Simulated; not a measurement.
**BN: a listed cell, distorted in several ways**

A set of self-consistent runs on BN under random distortions, further strains and shifts, swapped elements, to map its energy surface near the listed cell.

Computed with an electronic-structure code (DFT PBE, scalar-relativistic, plane waves, PAW, unless a step's input says otherwise).

1 further run of the same task is left out (set aside as unsound or not needed).

### 1 Starting point

Symmetry: P6_3/mmc, No. 194, hexagonal system. Conventional cell: a = 2.504 Å, b = 2.504 Å, c = 6.661 Å, α = 90.00°, β = 90.00°, γ = 120.00°. B (site symmetry -6m2) has 3 N at 1.45 Å as nearest neighbours. N (site symmetry -6m2) has 3 B at 1.45 Å as nearest neighbours.

Coordinates:

```
CELL_PARAMETERS angstrom
2.50399 0.00000 0.00000
-1.25200 2.16852 0.00000
0.00000 0.00000 6.66120
ATOMIC_POSITIONS crystal
B 0.33333 0.66667 0.25000
B 0.66667 0.33333 0.75000
N 0.33333 0.66667 0.75000
N 0.66667 0.33333 0.25000
```

The structure comes from the Crystallography Open Database.

### 2 One element swapped, cell strained: N → Bi, first probe

The change: Bi takes all sites of N, and lengths are scaled by 1.298 as a first guess of the size; strain xx, yy, zz, yz, xz, xy = -3.7, -3.7, +5.3, +0.0, +0.0, +0.0 %.

input.yaml reads:

```yaml
crystal:
  lattice:
    - [3.1285524361, 0.0, 0.0]
    - [-1.5642762181, 2.7094058867, 0.0]
    - [0.0, 0.0, 9.100876791]
  atoms:
    - { symbol: B, position: [0.3333333333, 0.6666666667, 0.25] }
    - { symbol: B, position: [0.6666666667, 0.3333333333, 0.75] }
    - { symbol: Bi, position: [0.3333333333, 0.6666666667, 0.75] }
    - { symbol: Bi, position: [0.6666666667, 0.3333333333, 0.25] }
basis:
  ecutwfc: 420
kpoints:
  mp_grid: { grid: [6, 6, 2] }
hamiltonian:
  xc: pbe
scf:
  occupations: { method: gaussian, width: 0.1 }
output:
  forces: true
  stress: true
  eigenvalues: true
```

Log, cut to the lines that bear on the results:

```text
Warning: RAYON_NUM_THREADS=1 ignored (pool sized by the plan → 1); use --threads N
[...]
Pseudopotentials: kind: paw
Pseudopotential: B, paw, valence charge 3, recommended cutoff 420 eV (normal), B.paw
Pseudopotential: Bi, paw, valence charge 15, recommended cutoff 420 eV (normal), Bi.paw
Functional definition: PBE
[...]
Crystal: 4 atoms, lattice volume = 77.144 Å³
Basis set: ecut = 420 eV, 1519 PW (Γ), exchange–correlation on 48×48×128 points (8 copies of the dense FFT grid, shifted against one another)
Bands: 22, of which v1, the nominal top of the filled ones, is band 18 counted from 1 (17 counted from 0)
Symmetry: 24 space group operations
Space group: P63/mmc (ITA 194), of the structure as read, at distance tolerance 4.3e-5 Å
k-points: 14 of 72
[...]
SCF iter   1: F=—  HF=-25087.025131 eV  |F-HF|=—  |Δ(HF+E_count)|=         —  Δρ=8.49e-3  dr2=1.34e-1  ethr=1.77e-3  ⟨swp⟩=7.6  Hψ=1756  notcnv=0
[...]
SCF iter   7: F=-25086.991393 eV  HF=-25086.991393 eV  |F-HF|=4.61e-9  |Δ(HF+E_count)|=   1.35e-7  Δρ=2.20e-6  dr2=2.96e-9  ethr=2.78e-10  ⟨swp⟩=10.1  Hψ=1803  notcnv=0
[...]
SCF converged after 7 iterations
Free energy (F): -25086.991393 eV
[...]
E sigma→0 (E₀):  -25086.989088 eV
Entropy (-TS):   -0.004608 eV (-1.152 meV/atom)
Fermi energy:    11.773125 eV
[...]
--- Forces (eV/Å), atoms counted from 1 ---
  atom   1  B      0.00000000     0.00000000     0.00000000
  atom   2  B      0.00000000    -0.00000000     0.00000000
  atom   3  Bi     0.00000000    -0.00000000     0.00000000
  atom   4  Bi    -0.00000000     0.00000000     0.00000000
[...]
--- Stress (GPa, compression-positive) ---
      152.958824       0.000000       0.000000
        0.000000     152.958824       0.000000
        0.000000       0.000000      -0.257783
  P = ⅓ Tr σ = 101.8866 GPa (1018.866 kbar)
--- Band table (eV; the first three rows and the last of 14) ---
  k-point 0: bands = ["-13.3226", "-13.3226", "-13.3225", "-13.3225", "-13.0166", "-13.0157", "-12.2495", "-12.2495", "-12.2490", "-12.2490", "-5.5079", "-5.4013", "4.3661", "5.4092", "12.1249", "12.1249", "12.1565", "12.1565", "12.5662", "15.5783", "17.3800", "17.5494"]
[...]
```

Run time: 1.2 s. Hardware: 1 thread of an x86-64 CPU, shared host; peak memory 0.36 GiB.

### 3 One element swapped, cell strained: N → Bi

Changes to input.yaml since step 2:

```diff
@@ -13,3 +13,3 @@
 kpoints:
-  mp_grid: { grid: [6, 6, 2] }
+  mp_grid: { grid: [15, 15, 6] }
 hamiltonian:
```

Log, cut to the lines that bear on the results:

```text
Warning: RAYON_NUM_THREADS=1 ignored (pool sized by the plan → 1); use --threads N
[...]
[... 4 set-up lines as earlier in the session ...]
[...]
Crystal: 4 atoms, lattice volume = 77.144 Å³
Basis set: ecut = 420 eV, 1519 PW (Γ), exchange–correlation on 48×48×128 points (8 copies of the dense FFT grid, shifted against one another)
Bands: 22, of which v1, the nominal top of the filled ones, is band 18 counted from 1 (17 counted from 0)
[... 2 set-up lines as earlier in the session ...]
k-points: 108 of 1350
[...]
SCF iter   1: F=—  HF=-25087.002217 eV  |F-HF|=—  |Δ(HF+E_count)|=         —  Δρ=1.23e-2  dr2=2.72e-1  ethr=1.77e-3  ⟨swp⟩=7.8  Hψ=13479  notcnv=0
[...]
SCF iter   7: F=-25086.928507 eV  HF=-25086.928507 eV  |F-HF|=1.68e-9  |Δ(HF+E_count)|=   1.22e-7  Δρ=1.71e-6  dr2=2.01e-9  ethr=1.84e-10  ⟨swp⟩=3.6  Hψ=9138  notcnv=0
[...]
SCF converged after 7 iterations
Free energy (F): -25086.928507 eV
[...]
E sigma→0 (E₀):  -25086.925979 eV
Entropy (-TS):   -0.005058 eV (-1.264 meV/atom)
Fermi energy:    11.792151 eV
[...]
--- Forces (eV/Å), atoms counted from 1 ---
  atom   1  B      0.00000000     0.00000000     0.00000000
  atom   2  B     -0.00000000    -0.00000000     0.00000000
  atom   3  Bi    -0.00000000    -0.00000000     0.00000000
  atom   4  Bi     0.00000000     0.00000000     0.00000000
[...]
--- Stress (GPa, compression-positive) ---
      154.892810       0.000000       0.000000
        0.000000     154.892810       0.000000
        0.000000       0.000000      -0.017008
  P = ⅓ Tr σ = 103.2562 GPa (1032.562 kbar)
--- Band table (eV; the first three rows and the last of 108) ---
[... band rows left out ...]
[...]
```

It took 11 s on 1 thread of an x86-64 CPU, shared host; peak memory 0.49 GiB.

### 4 A change within a subgroup

The change: strain xx, yy, zz, yz, xz, xy = -0.2, -0.6, -0.1, +1.0, +0.0, +0.0 %; atoms moved by 0.25 Å root mean square, at most 0.33 Å.

input.yaml reads:

```yaml
crystal:
  lattice:
    - [2.4978819645, 0.0, 0.0]
    - [-1.2489409823, 2.1554659338, 0.0216852043]
    - [0.0, 0.066612, 6.655005084]
  atoms:
    - { symbol: B, position: [0.3585143072, 0.6963602391, 0.2013098955] }
    - { symbol: B, position: [0.6621540682, 0.3036397609, 0.7986901045] }
    - { symbol: "N", position: [0.3499367996, 0.7205419747, 0.7538931151] }
    - { symbol: "N", position: [0.629394825, 0.2794580253, 0.2461068849] }
basis:
  ecutwfc: 420
kpoints:
  mp_grid: { grid: [12, 12, 4] }
hamiltonian:
  xc: pbe
scf:
  occupations: { method: gaussian, width: 0.02 }
output:
  forces: true
  stress: true
  eigenvalues: true
```

Log, cut to the lines that bear on the results:

```text
Warning: RAYON_NUM_THREADS=1 ignored (pool sized by the plan → 1); use --threads N
[...]
[... 2 set-up lines as earlier in the session ...]
Pseudopotential: N, paw, valence charge 5, recommended cutoff 420 eV (normal), N.paw
[... 1 set-up line as earlier in the session ...]
[...]
Crystal: 4 atoms, lattice volume = 35.828 Å³
Basis set: ecut = 420 eV, 679 PW (Γ), exchange–correlation on 36×36×90 points (8 copies of the dense FFT grid, shifted against one another)
Bands: 12, of which v1, the nominal top of the filled ones, is band 8 counted from 1 (7 counted from 0)
Symmetry: 2 space group operations
Space group: C2 (ITA 5), of the structure as read, at distance tolerance 3.3e-5 Å
k-points: 164 of 576 (time reversal used)
[...]
SCF iter   1: F=—  HF=-1082.173494 eV  |F-HF|=—  |Δ(HF+E_count)|=         —  Δρ=6.20e-3  dr2=1.47e-2  ethr=1.77e-3  ⟨swp⟩=6.6  Hψ=12514  notcnv=0
[...]
SCF iter   6: F=-1082.173408 eV  HF=-1082.173408 eV  |F-HF|=3.10e-8  |Δ(HF+E_count)|=   3.77e-6  Δρ=7.66e-6  dr2=9.44e-9  ethr=6.25e-10  ⟨swp⟩=3.5  Hψ=8819  notcnv=0
[...]
SCF converged after 6 iterations
Free energy (F): -1082.173408 eV
[...]
E sigma→0 (E₀):  -1082.173408 eV
Fermi energy:    6.807921 eV
[...]
--- Forces (eV/Å), atoms counted from 1 ---
  atom   1  B     -0.80403450    -8.11639668     3.20564420
  atom   2  B     -0.80403450     8.11639668    -3.20564420
  atom   3  N      0.80404121    -8.17553800     3.05662058
  atom   4  N      0.80404121     8.17553800    -3.05662058
[...]
--- Stress (GPa, compression-positive) ---
        1.301484      -0.000000      -0.000000
       -0.000000      46.999171      22.816085
       -0.000000      22.816097      -5.006489
  P = ⅓ Tr σ = 14.4314 GPa (144.314 kbar)
--- Band table (eV; the first three rows and the last of 164) ---
  k-point 0: bands = ["-13.1151", "-12.7196", "-1.9085", "0.9008", "2.1495", "2.2346", "5.7500", "5.7908", "8.6608", "13.9528", "13.9792", "15.2819"]
[...]
```

Run time: 4.2 s. Hardware: 1 thread of an x86-64 CPU, shared host; peak memory 0.42 GiB.

### 5 A change within a subgroup

Against the listed cell: strain xx, yy, zz, yz, xz, xy = +0.3, +0.3, +6.3, +0.0, +0.0, +0.0 %; atoms moved by 0.06 Å root mean square, at most 0.08 Å.

input.yaml reads:

```yaml
crystal:
  lattice:
    - [2.5124051164, 0.0, 0.0]
    - [-1.2562025583, 2.1758066554, 0.0]
    - [0.0, 0.0, 7.083253632]
  atoms:
    - { symbol: B, position: [0.3333333333, 0.6666666667, 0.2374514023] }
    - { symbol: B, position: [0.6666666667, 0.3333333333, 0.7625485977] }
    - { symbol: "N", position: [0.3333333333, 0.6666666667, 0.7521905939] }
    - { symbol: "N", position: [0.6666666667, 0.3333333333, 0.2478094061] }
basis:
  ecutwfc: 420
kpoints:
  mp_grid: { grid: [12, 12, 4] }
hamiltonian:
  xc: pbe
scf:
  occupations: { method: gaussian, width: 0.02 }
output:
  forces: true
  stress: true
  eigenvalues: true
  populations: true
```

Log, cut to the lines that bear on the results:

```text
Warning: RAYON_NUM_THREADS=1 ignored (pool sized by the plan → 1); use --threads N
[...]
[... 4 set-up lines as earlier in the session ...]
[...]
Crystal: 4 atoms, lattice volume = 38.721 Å³
Basis set: ecut = 420 eV, 761 PW (Γ), exchange–correlation on 36×36×96 points (8 copies of the dense FFT grid, shifted against one another)
Bands: 12, of which v1, the nominal top of the filled ones, is band 8 counted from 1 (7 counted from 0)
Symmetry: 12 space group operations
Space group: P-3m1 (ITA 164), of the structure as read, at distance tolerance 3.4e-5 Å
k-points: 69 of 576
[...]
SCF iter   1: F=—  HF=-1084.761450 eV  |F-HF|=—  |Δ(HF+E_count)|=         —  Δρ=2.09e-3  dr2=6.43e-4  ethr=1.77e-3  ⟨swp⟩=6.4  Hψ=5206  notcnv=0
[...]
SCF converged after 6 iterations
Free energy (F): -1084.762951 eV
[...]
E sigma→0 (E₀):  -1084.762951 eV
Fermi energy:    6.175478 eV
[...]
--- Forces (eV/Å), atoms counted from 1 ---
  atom   1  B     -0.00000000     0.00000000     1.05496772
  atom   2  B      0.00000000     0.00000000    -1.05496772
  atom   3  N     -0.00000000    -0.00000000     1.02878452
  atom   4  N      0.00000000     0.00000000    -1.02878452
[...]
--- Stress (GPa, compression-positive) ---
       -0.208786      -0.000000      -0.000000
       -0.000000      -0.208786      -0.000000
       -0.000000      -0.000000       0.726936
  P = ⅓ Tr σ = 0.1031 GPa (1.031 kbar)
--- Band table (eV; the first three rows and the last of 69) ---
  k-point 0: bands = ["-13.6510", "-13.4679", "-1.8989", "-0.3158", "2.7209", "2.7209", "2.7405", "2.7405", "8.8562", "13.5917", "15.4871", "15.5308"]
[...]
--- Löwdin populations: 4 sites ---
  site symbol       q [e]
     0      B      2.6018
     1      B      2.6018
     2      N      5.3380
     3      N      5.3380
  spilling = 0.007532 (of n_electrons = 16.000000)
```

Run time: 1.8 s. Hardware: 1 thread of an x86-64 CPU, shared host; peak memory 0.37 GiB.

Per atom:

```csv
atom,Löwdin electrons
B1,2.60
B2,2.60
N3,5.34
N4,5.34
```

(Part 1 of 2 ends here.)
